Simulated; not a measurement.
**CH₅FOSi: a spread of methods and bases**

Aim: run CH₅FOSi under a spread of inputs, and see what each costs and gives.

Method: the settings change from run to run; program: unnamed code, Gaussian basis.

## Step 1: The relaxed structure

An earlier PBE0-D4 in a triple-zeta def2 set relaxation fixed the geometry.

9 atoms, charge 0, spin multiplicity 1.

Atoms are counted from 1 here; the program's logs count them from 0.

Bond lengths: F1–C2 1.378 Å, C2–O3 1.369 Å, C2–H5 1.092 Å, C2–H6 1.097 Å, O3–Si4 1.660 Å, Si4–H7 1.488 Å, Si4–H8 1.480 Å, Si4–H9 1.482 Å. Angles: F1–C2–O3 110.6°, F1–C2–H5 107.6°, F1–C2–H6 106.6°, O3–C2–H5 108.7°, O3–C2–H6 111.9°, H5–C2–H6 111.4°, C2–O3–Si4 124.0°, O3–Si4–H7 109.0°, O3–Si4–H8 105.6°, O3–Si4–H9 111.6°, H7–Si4–H8 110.9°, H7–Si4–H9 109.5°, H8–Si4–H9 110.2°.

## Step 2: SPW92/aug-cc-pVDZ

Contents of in.yaml:

```yaml
crystal:
  periodic: [false, false, false]
  atoms:
    - {symbol: F, position_ang: [-1.405909, 0.915802, 1.022803]}
    - {symbol: C, position_ang: [-0.564569, 1.223795, -0.024732]}
    - {symbol: O, position_ang: [-0.257105, 0.098112, -0.741352]}
    - {symbol: Si, position_ang: [0.580148, -1.194710, -0.123349]}
    - {symbol: H, position_ang: [-1.092602, 1.921639, -0.678486]}
    - {symbol: H, position_ang: [0.328468, 1.685284, 0.415669]}
    - {symbol: H, position_ang: [1.680958, -0.690590, 0.742169]}
    - {symbol: H, position_ang: [1.119815, -1.917849, -1.296304]}
    - {symbol: H, position_ang: [-0.300604, -2.087784, 0.666583]}
basis:
  gaussian: {orbitals: aug-cc-pVDZ}
hamiltonian: {xc: {name: SPW92}}
output: {forces: true}
```

The run is started by

```sh
dft run in.yaml --threads 2 --pin off --events-out ev --progress --plain --max-ram 4352MiB
```

What it wrote, shortened:

```text
Functional definition: SPW92
  name "SPW92"
  cite "Dirac, Proc. Camb. Phil. Soc. 26, 376 (1930) doi:10.1017/S0305004100016108"
  cite "Slater, Phys. Rev. 81, 385 (1951) doi:10.1103/PhysRev.81.385"
  cite "Perdew & Wang, Phys. Rev. B 45, 13244 (1992) doi:10.1103/PhysRevB.45.13244"
[...]
1244 factors; their error is unknown
[...]
mean field -13686.62749894 eV, -502.9742834568 hartree, gradient 7.1e-5 eV, S^2 0.000000; 0 other end points of the search recorded, 0 dependent functions left out
[...]
reference -13686.62756687 eV, -502.9742859532 hartree; 21, 21 occupied and 120, 120 virtual orbitals, 1244 factors
Total energy: -13686.62756687 eV, -502.9742859532 hartree
Atom 0 at    -1.405909     0.915802     1.022803 Å, force    -0.238339    -0.107458     0.307232 eV/Å
Atom 1 at    -0.564569     1.223795    -0.024732 Å, force     0.099485    -0.538011    -0.128106 eV/Å
Atom 2 at    -0.257105     0.098112    -0.741352 Å, force    -0.689519     0.949418    -0.628735 eV/Å
Atom 3 at     0.580148    -1.194710    -0.123349 Å, force     0.466728    -0.704215     0.422979 eV/Å
Atom 4 at    -1.092602     1.921639    -0.678486 Å, force    -0.313715     0.374302    -0.377952 eV/Å
Atom 5 at     0.328468     1.685284     0.415669 Å, force     0.518875     0.242344     0.282659 eV/Å
Atom 6 at     1.680958    -0.690590     0.742169 Å, force     0.300294     0.183300     0.239030 eV/Å
Atom 7 at     1.119815    -1.917849    -1.296304 Å, force     0.129536    -0.166407    -0.339041 eV/Å
Atom 8 at    -0.300604    -2.087784     0.666583 Å, force    -0.273346    -0.233272     0.221933 eV/Å
Dipole moment:     0.243268     0.083140    -0.083685 e Å
```

Wall time 1.9 s (2 threads of Arm Neoverse V1, shared host).

Largest force 1.331 eV/Å, dipole 1.30 D.

## Step 3: B2PLYP/def2-SVP

Set apart from the defaults: charge +1, multiplicity 2.

Changes to in.yaml since step 2:

```diff
@@ -13,4 +13,6 @@
 basis:
-  gaussian: {orbitals: aug-cc-pVDZ}
-hamiltonian: {xc: {name: SPW92}}
+  gaussian: {orbitals: def2-SVP}
+total_charge: 1
+magnetization: {spin_polarized: true, initial_magnetization: 1}
+hamiltonian: {xc: {name: B2PLYP}}
 output: {forces: true}
```

Same command.

What it wrote, shortened:

```text
Functional definition: B2PLYP
  name "B2PLYP"
  cite "Grimme, J. Chem. Phys. 124, 034108 (2006) doi:10.1063/1.2148954"
  cite "Becke, Phys. Rev. A 38, 3098 (1988) doi:10.1103/PhysRevA.38.3098"
  cite "Lee, Yang & Parr, Phys. Rev. B 37, 785 (1988) doi:10.1103/PhysRevB.37.785"
[...]
824 factors; integrals over basis functions are off by at most 1.1e-3 eV
[...]
mean field -13728.37058850 eV, -504.5083137035 hartree, gradient 7.2e-6 eV, S^2 0.764768; 4 other end points of the search recorded, 0 dependent functions left out
8 core orbitals not correlated: weight in the atoms' cores, before any rotation towards them, 1.000 or more for the frozen orbitals, at most 0.000 for the correlated occupied ones
reference -13728.37072266 eV, -504.5083186340 hartree; 13, 12 occupied and 64, 65 virtual orbitals, 824 factors
second order -19.57303386 eV of doubles, -0.00000000 eV of singles
[...]
Total energy: -13733.65544181 eV, -504.7025284804 hartree
Atom 0 at    -1.405909     0.915802     1.022803 Å, force     1.110791    -0.002242    -0.671296 eV/Å
Atom 1 at    -0.564569     1.223795    -0.024732 Å, force    -2.888213    -0.001119     0.881883 eV/Å
Atom 2 at    -0.257105     0.098112    -0.741352 Å, force     0.592239     1.486696     0.167229 eV/Å
Atom 3 at     0.580148    -1.194710    -0.123349 Å, force     1.204031    -2.668942    -0.924406 eV/Å
Atom 4 at    -1.092602     1.921639    -0.678486 Å, force    -0.026816     0.390406    -0.297648 eV/Å
Atom 5 at     0.328468     1.685284     0.415669 Å, force     0.765440     0.267031    -0.186082 eV/Å
Atom 6 at     1.680958    -0.690590     0.742169 Å, force    -0.124896     0.480604     0.459099 eV/Å
Atom 7 at     1.119815    -1.917849    -1.296304 Å, force    -0.216048     0.128908     0.095285 eV/Å
Atom 8 at    -0.300604    -2.087784     0.666583 Å, force    -0.416528    -0.081341     0.475936 eV/Å
Dipole moment:     0.544473    -0.082780    -0.094285 e Å
```

It took 14 s on 2 threads of Arm Neoverse V1, shared host.

Largest force 3.070 eV/Å, ⟨S²⟩ 0.765.

## Step 4: PBE/6-31++G**

Set apart from the defaults: D3(BJ) dispersion, high accuracy, the search for lower states set to full.

Changes to in.yaml since step 3:

```diff
@@ -13,6 +13,6 @@
 basis:
-  gaussian: {orbitals: def2-SVP}
-total_charge: 1
-magnetization: {spin_polarized: true, initial_magnetization: 1}
-hamiltonian: {xc: {name: B2PLYP}}
+  gaussian: {orbitals: "6-31++G**"}
+hamiltonian: {xc: {name: PBE}, dispersion: d3bj}
+accuracy: high
+scf: {lower_state_search: full}
 output: {forces: true}
```

The command is unchanged.

What it wrote, shortened:

```text
Functional definition: PBE
  name "PBE"
  cite "Perdew, Burke & Ernzerhof, Phys. Rev. Lett. 77, 3865 (1996) doi:10.1103/PhysRevLett.77.3865"
  parent pbe
[...]
2363 factors; integrals over basis functions are off by at most 3.9e-9 eV
[...]
mean field -13749.88640169 eV, -505.2990052542 hartree, gradient 7.2e-8 eV, S^2 0.000000; 0 other end points of the search recorded, 0 dependent functions left out
[...]
reference -13749.88640841 eV, -505.2990055012 hartree; 21, 21 occupied and 89, 89 virtual orbitals, 2363 factors
Total energy: -13750.02859916 eV, -505.3042309151 hartree
Atom 0 at    -1.405909     0.915802     1.022803 Å, force    -0.686782    -0.181116     0.875544 eV/Å
Atom 1 at    -0.564569     1.223795    -0.024732 Å, force     0.324472     0.403025    -0.340415 eV/Å
Atom 2 at    -0.257105     0.098112    -0.741352 Å, force    -0.329682     0.230217    -0.876508 eV/Å
Atom 3 at     0.580148    -1.194710    -0.123349 Å, force     0.425024    -0.690873     0.316433 eV/Å
Atom 4 at    -1.092602     1.921639    -0.678486 Å, force    -0.175139     0.237803    -0.233494 eV/Å
Atom 5 at     0.328468     1.685284     0.415669 Å, force     0.315593     0.176698     0.164806 eV/Å
Atom 6 at     1.680958    -0.690590     0.742169 Å, force     0.181310     0.078758     0.144486 eV/Å
Atom 7 at     1.119815    -1.917849    -1.296304 Å, force     0.075994    -0.104754    -0.181073 eV/Å
Atom 8 at    -0.300604    -2.087784     0.666583 Å, force    -0.130789    -0.149758     0.130221 eV/Å
Dipole moment:     0.259671     0.085713    -0.074718 e Å
```

Wall time 7 s (2 threads of Arm Neoverse V1, shared host).

Largest force 1.127 eV/Å, dipole 1.36 D.

## Step 5: r2SCAN0/6-31++G**

Options: multiplicity 3, D3(BJ) with three-body dispersion, high accuracy, the search for lower states set to light.

Changes to in.yaml since step 4:

```diff
@@ -14,5 +14,5 @@
   gaussian: {orbitals: "6-31++G**"}
-hamiltonian: {xc: {name: PBE}, dispersion: d3bj}
+magnetization: {spin_polarized: true, initial_magnetization: 2}
+hamiltonian: {xc: {name: r2SCAN0}, dispersion: d3bjatm}
 accuracy: high
-scf: {lower_state_search: full}
-output: {forces: true}
+scf: {lower_state_search: light}
```

The command is unchanged.

What it wrote, shortened:

```text
Functional definition: r2SCAN0
  name "r2SCAN0"
  cite "Bursch, Neugebauer, Ehlert & Grimme, J. Chem. Phys. 156, 134105 (2022) doi:10.1063/5.0086040"
  cite "Furness, Kaplan, Ning, Perdew & Sun, J. Phys. Chem. Lett. 11, 8208 (2020) doi:10.1021/acs.jpclett.0c02405"
  cite "Furness, Kaplan, Ning, Perdew & Sun, J. Phys. Chem. Lett. 11, 9248 (2020) doi:10.1021/acs.jpclett.0c03077"
  parent r2scan
[...]
2363 factors; integrals over basis functions are off by at most 3.9e-9 eV
[...]
mean field -13748.69039990 eV, -505.2550529992 hartree, gradient 5.3e-8 eV, S^2 2.010951; 6 other end points of the search recorded, 0 dependent functions left out
reference -13748.69041373 eV, -505.2550535076 hartree; 22, 20 occupied and 88, 90 virtual orbitals, 2363 factors
Total energy: -13748.73456883 eV, -505.2566761776 hartree
```

Run time: 43 s. Hardware: 2 threads of Arm Neoverse V1, shared host; peak memory 0.76 GiB.

⟨S²⟩ 2.011.

## Step 6: B2GP-PLYP/6-31++G**

Set apart from the defaults: atoms shaken by 0.08 Å.

Contents of in.yaml:

```yaml
crystal:
  periodic: [false, false, false]
  atoms:
    - {symbol: F, position_ang: [-1.396638, 0.950425, 0.925248]}
    - {symbol: C, position_ang: [-0.587548, 1.299622, -0.039485]}
    - {symbol: O, position_ang: [-0.329206, 0.151126, -0.832043]}
    - {symbol: Si, position_ang: [0.572972, -1.238535, -0.021897]}
    - {symbol: H, position_ang: [-1.121727, 1.939241, -0.756289]}
    - {symbol: H, position_ang: [0.282440, 1.730867, 0.323788]}
    - {symbol: H, position_ang: [1.631374, -0.665966, 0.803421]}
    - {symbol: H, position_ang: [1.164792, -1.978128, -1.058789]}
    - {symbol: H, position_ang: [-0.416268, -2.148095, 0.659583]}
basis:
  gaussian: {orbitals: "6-31++G**"}
hamiltonian: {xc: {name: B2GP-PLYP}}
```

The command is unchanged.

What it wrote, shortened:

```text
Functional definition: B2GP-PLYP
  name "B2GP-PLYP"
  cite "Karton, Tarnopolsky, Lamère, Schatz & Martin, J. Phys. Chem. A 112, 12868 (2008) doi:10.1021/jp801805p"
  cite "Becke, Phys. Rev. A 38, 3098 (1988) doi:10.1103/PhysRevA.38.3098"
  cite "Lee, Yang & Parr, Phys. Rev. B 37, 785 (1988) doi:10.1103/PhysRevB.37.785"
[...]
960 factors; integrals over basis functions are off by at most 8.9e-4 eV
[...]
mean field -13741.86256940 eV, -505.0041348564 hartree, gradient 5.8e-6 eV, S^2 0.000000; 0 other end points of the search recorded, 0 dependent functions left out
8 core orbitals not correlated: weight in the atoms' cores, before any rotation towards them, 1.000 or more for the frozen orbitals, at most 0.000 for the correlated occupied ones
reference -13741.86273001 eV, -505.0041407588 hartree; 13, 13 occupied and 89, 89 virtual orbitals, 960 factors
second order -18.91753206 eV of doubles, -0.00000000 eV of singles
Total energy: -13748.67304155 eV, -505.2544150917 hartree
```

It took 3 s on 2 threads of Arm Neoverse V1, shared host.

## Step 7: PBE/ANO-RCC-VTZP

Options: D3(BJ) with three-body dispersion, the search for lower states set to full.

Contents of in.yaml:

```yaml
crystal:
  periodic: [false, false, false]
  atoms:
    - {symbol: F, position_ang: [-1.405909, 0.915802, 1.022803]}
    - {symbol: C, position_ang: [-0.564569, 1.223795, -0.024732]}
    - {symbol: O, position_ang: [-0.257105, 0.098112, -0.741352]}
    - {symbol: Si, position_ang: [0.580148, -1.194710, -0.123349]}
    - {symbol: H, position_ang: [-1.092602, 1.921639, -0.678486]}
    - {symbol: H, position_ang: [0.328468, 1.685284, 0.415669]}
    - {symbol: H, position_ang: [1.680958, -0.690590, 0.742169]}
    - {symbol: H, position_ang: [1.119815, -1.917849, -1.296304]}
    - {symbol: H, position_ang: [-0.300604, -2.087784, 0.666583]}
basis:
  gaussian: {orbitals: ANO-RCC-VTZP}
hamiltonian: {xc: {name: PBE}, dispersion: d3bjatm}
scf: {lower_state_search: full}
```

The command is unchanged.

What it wrote:

```text
Functional definition: PBE
  name "PBE"
  cite "Perdew, Burke & Ernzerhof, Phys. Rev. Lett. 77, 3865 (1996) doi:10.1103/PhysRevLett.77.3865"
  parent pbe
  parameter kappa = 0.804
  parameter beta = 0.06672455060314922
  exchange = pbe_x(kappa = kappa, mu = beta*pi^2/3)
  correlation = pbe_c(beta = beta)
1280 factors; their error is unknown
mean field evaluation 1: about -13768.4550 eV, gradient 5.6e1 eV
mean field evaluation 2: about -13746.4824 eV, gradient 1.2e2 eV
mean field evaluation 4: about -13774.0371 eV, gradient 9.4e0 eV
mean field evaluation 8: about -13774.1725 eV, gradient 1.8e-1 eV
mean field evaluation 16: about -13774.1370 eV, gradient 8.2e-5 eV
mean field -13774.13700700 eV, -506.1901985619 hartree, gradient 8.2e-5 eV, S^2 0.000000; 0 other end points of the search recorded, 0 dependent functions left out
reference -13774.13706994 eV, -506.1902008748 hartree; 21, 21 occupied and 173, 173 virtual orbitals, 1280 factors
Total energy: -13774.27910528 eV, -506.1954205775 hartree
Relativity: scalar
```

Wall time 4.5 s (2 threads of Arm Neoverse V1, shared host).

## Step 8: PBEsol/pcseg-2

Set apart from the defaults: unrestricted orbitals, a point charge of 2.00 e beside it.

Changes to in.yaml since step 7:

```diff
@@ -13,4 +13,4 @@
 basis:
-  gaussian: {orbitals: ANO-RCC-VTZP}
-hamiltonian: {xc: {name: PBE}, dispersion: d3bjatm}
-scf: {lower_state_search: full}
+  gaussian: {orbitals: pcseg-2, point_charges: [{charge: 2.00, position_ang: [4.996, -0.738, -0.712]}]}
+magnetization: {spin_polarized: true, initial_magnetization: 0}
+hamiltonian: {xc: {name: PBEsol}}
```

The command is unchanged.

What it wrote:

```text
Functional definition: PBEsol
  name "PBEsol"
  cite "Perdew et al., Phys. Rev. Lett. 100, 136406 (2008) doi:10.1103/PhysRevLett.100.136406"
  cite "Perdew, Burke & Ernzerhof, Phys. Rev. Lett. 77, 3865 (1996) doi:10.1103/PhysRevLett.77.3865"
  parent pbesol
  exchange = pbesol_x
  correlation = pbesol_c
987 factors; their error is unknown
mean field evaluation 1: about -13713.5246 eV, gradient 3.9e1 eV
mean field evaluation 2: about -13677.8835 eV, gradient 9.9e1 eV
mean field evaluation 4: about -13718.9828 eV, gradient 7.6e0 eV
mean field evaluation 8: about -13719.1731 eV, gradient 2.3e-1 eV
mean field evaluation 16: about -13719.1190 eV, gradient 1.1e-4 eV
mean field -13719.11901462 eV, -504.1683246345 hartree, gradient 1.2e-5 eV, S^2 0.000000; 0 other end points of the search recorded, 0 dependent functions left out
reference -13719.11906496 eV, -504.1683264844 hartree; 21, 21 occupied and 173, 173 virtual orbitals, 987 factors
Total energy: -13719.11906496 eV, -504.1683264844 hartree
```

Wall time 3.9 s (2 threads of Arm Neoverse V1, shared host).

⟨S²⟩ 0.000.

## Step 9: PBE0/def2-TZVP

This run has charge +1, multiplicity 2, D4 dispersion, the search for lower states set to off.

Changes to in.yaml since step 8:

```diff
@@ -13,4 +13,7 @@
 basis:
-  gaussian: {orbitals: pcseg-2, point_charges: [{charge: 2.00, position_ang: [4.996, -0.738, -0.712]}]}
-magnetization: {spin_polarized: true, initial_magnetization: 0}
-hamiltonian: {xc: {name: PBEsol}}
+  gaussian: {orbitals: def2-TZVP}
+total_charge: 1
+magnetization: {spin_polarized: true, initial_magnetization: 1}
+hamiltonian: {xc: {name: PBE0}, dispersion: d4}
+scf: {lower_state_search: off}
+output: {forces: true}
```

The command is unchanged.

What it wrote, shortened:

```text
Functional definition: PBE0
  name "PBE0"
  cite "Adamo & Barone, J. Chem. Phys. 110, 6158 (1999) doi:10.1063/1.478522"
  cite "Perdew, Burke & Ernzerhof, Phys. Rev. Lett. 77, 3865 (1996) doi:10.1103/PhysRevLett.77.3865"
  parent pbe
[...]
975 factors; their error is unknown
[...]
mean field -13742.89019491 eV, -505.0418993976 hartree, gradient 3.5e-6 eV, S^2 0.757887; 0 other end points of the search recorded, 0 dependent functions left out
[...]
reference -13742.89022538 eV, -505.0419005171 hartree; 21, 20 occupied and 139, 140 virtual orbitals, 975 factors
Total energy: -13742.98685805 eV, -505.0454517023 hartree
Atom 0 at    -1.405909     0.915802     1.022803 Å, force     1.138524     0.131127    -0.781701 eV/Å
Atom 1 at    -0.564569     1.223795    -0.024732 Å, force    -2.522446    -0.331164     0.741789 eV/Å
Atom 2 at    -0.257105     0.098112    -0.741352 Å, force     0.662330     1.282464     0.357641 eV/Å
Atom 3 at     0.580148    -1.194710    -0.123349 Å, force     0.916386    -2.084316    -0.775108 eV/Å
Atom 4 at    -1.092602     1.921639    -0.678486 Å, force     0.011041     0.282162    -0.123012 eV/Å
Atom 5 at     0.328468     1.685284     0.415669 Å, force     0.528911     0.198051    -0.208001 eV/Å
Atom 6 at     1.680958    -0.690590     0.742169 Å, force    -0.140751     0.448021     0.385317 eV/Å
Atom 7 at     1.119815    -1.917849    -1.296304 Å, force    -0.219193     0.131751     0.023810 eV/Å
Atom 8 at    -0.300604    -2.087784     0.666583 Å, force    -0.374802    -0.058097     0.379266 eV/Å
Dipole moment:     0.490969    -0.031913    -0.123934 e Å
Checks for a lower state left out: stability, starts, cluster_reference, orbital_swaps, neighbouring_geometries, increment
```

It took 4.4 s on 2 threads of Arm Neoverse V1, shared host.

Largest force 2.650 eV/Å, ⟨S²⟩ 0.758.

## Step 10: wB97X/6-31G

Set apart from the defaults: multiplicity 3, coordinates scaled by 0.96, density fitting with cc-pVTZ-jkfit.

Contents of in.yaml:

```yaml
crystal:
  periodic: [false, false, false]
  atoms:
    - {symbol: F, position_ang: [-1.349673, 0.879170, 0.981891]}
    - {symbol: C, position_ang: [-0.541986, 1.174843, -0.023743]}
    - {symbol: O, position_ang: [-0.246821, 0.094188, -0.711698]}
    - {symbol: Si, position_ang: [0.556942, -1.146921, -0.118415]}
    - {symbol: H, position_ang: [-1.048898, 1.844773, -0.651346]}
    - {symbol: H, position_ang: [0.315329, 1.617873, 0.399042]}
    - {symbol: H, position_ang: [1.613720, -0.662966, 0.712482]}
    - {symbol: H, position_ang: [1.075023, -1.841135, -1.244451]}
    - {symbol: H, position_ang: [-0.288580, -2.004273, 0.639920]}
basis:
  gaussian: {orbitals: 6-31G, fitting: {mean_field: cc-pVTZ-jkfit}}
magnetization: {spin_polarized: true, initial_magnetization: 2}
hamiltonian: {xc: {name: wB97X}}
output: {forces: true}
```

The command is unchanged.

What it wrote, shortened:

```text
Functional definition: wB97X
  name "wB97X"
  cite "Chai & Head-Gordon, J. Chem. Phys. 128, 084106 (2008) doi:10.1063/1.2834918"
  cite "Becke, J. Chem. Phys. 107, 8554 (1997) doi:10.1063/1.475007"
[...]
  # The coefficients of nought are those of the uniform gas.
[...]
      + exact_x_lr(omega)
[...]
      + integral(e_c_pw_opposite_spin*poly(b97_u_opposite, 1, cos1, cos2, cos3, cos4))
508 factors; integrals over basis functions are off by at most 4.5e-3 eV
508 factors; integrals over basis functions are off by at most 3.5e-7 eV
[...]
mean field -13746.22366171 eV, -505.1644020429 hartree, gradient 2.2e-5 eV, S^2 2.005899; 2 other end points of the search recorded, 0 dependent functions left out
[...]
reference -13746.22364939 eV, -505.1644015902 hartree; 22, 20 occupied and 28, 30 virtual orbitals, 508 factors
Total energy: -13746.22364939 eV, -505.1644015902 hartree
Atom 0 at    -1.349673     0.879170     0.981891 Å, force    -2.719348    -0.921631     3.779467 eV/Å
Atom 1 at    -0.541986     1.174843    -0.023743 Å, force    -0.853181     3.789933    -0.845846 eV/Å
Atom 2 at    -0.246821     0.094188    -0.711698 Å, force    -2.380301     3.501382    -5.170861 eV/Å
Atom 3 at     0.556942    -1.146921    -0.118415 Å, force     5.249778    -7.694198     2.086501 eV/Å
Atom 4 at    -1.048898     1.844773    -0.651346 Å, force    -0.604221     1.279617    -1.005485 eV/Å
Atom 5 at     0.315329     1.617873     0.399042 Å, force     1.721971     0.670000     0.190375 eV/Å
Atom 6 at     1.613720    -0.662966     0.712482 Å, force     0.855109     0.865267     1.325608 eV/Å
Atom 7 at     1.075023    -1.841135    -1.244451 Å, force     0.127349    -0.516326    -1.535221 eV/Å
Atom 8 at    -0.288580    -2.004273     0.639920 Å, force    -1.397155    -0.974044     1.175462 eV/Å
Dipole moment:    -0.119142     0.748934     0.008094 e Å
```

Wall time 7 s (2 threads of Arm Neoverse V1, shared host).

Largest force 9.545 eV/Å, dipole 3.64 D, ⟨S²⟩ 2.006.

## Step 11: All runs side by side

| level | charge | multiplicity | geometry | functions | energy (eV) | time |
| --- | --- | --- | --- | --- | --- | --- |
| SPW92/aug-cc-pVDZ | 0 | 1 | relaxed | 141 | -13686.628 | 1.9 s |
| B2PLYP/def2-SVP | 1 | 2 | relaxed | 85 | -13733.655 | 14 s |
| PBE/6-31++G** | 0 | 1 | relaxed | 110 | -13750.029 | 7 s |
| r2SCAN0/6-31++G** | 0 | 3 | relaxed | 110 | -13748.735 | 43 s |
| B2GP-PLYP/6-31++G** | 0 | 1 | shaken | 110 | -13748.673 | 3 s |
| PBE/ANO-RCC-VTZP | 0 | 1 | relaxed | 194 | -13774.279 | 4.5 s |
| PBEsol/pcseg-2 | 0 | 1 | relaxed, point charge | 194 | -13719.119 | 3.9 s |
| PBE0/def2-TZVP | 1 | 2 | relaxed | 160 | -13742.987 | 4.4 s |
| wB97X/6-31G | 0 | 3 | scaled | 50 | -13746.224 | 7 s |

## Step 12: What came out

| quantity | value |
| --- | --- |
| runs | 9 |
| quickest | SPW92/aug-cc-pVDZ, 1.9 s |
| slowest | r2SCAN0/6-31++G**, 43 s |
| spread of total energies, same state and geometry | 87.7 eV |
| dipole, same state and geometry | 1.30 to 1.36 D |

Run time spans a factor of 23, from SPW92/aug-cc-pVDZ to r2SCAN0/6-31++G**. The jobs differ in tasks and options as well as level. The totals spread over 88 eV; they can't be compared across methods or bases. Some of these runs are scalar-relativistic and others not, which shifts the totals of all-electron atoms past neon by eV; core potentials, where a basis has them, take the core out of the total altogether. At the PBE0-D4/def2-TZVP geometry and in the same state, runs without warnings or point charges leave forces up to 1.33 eV/Å (SPW92/aug-cc-pVDZ).
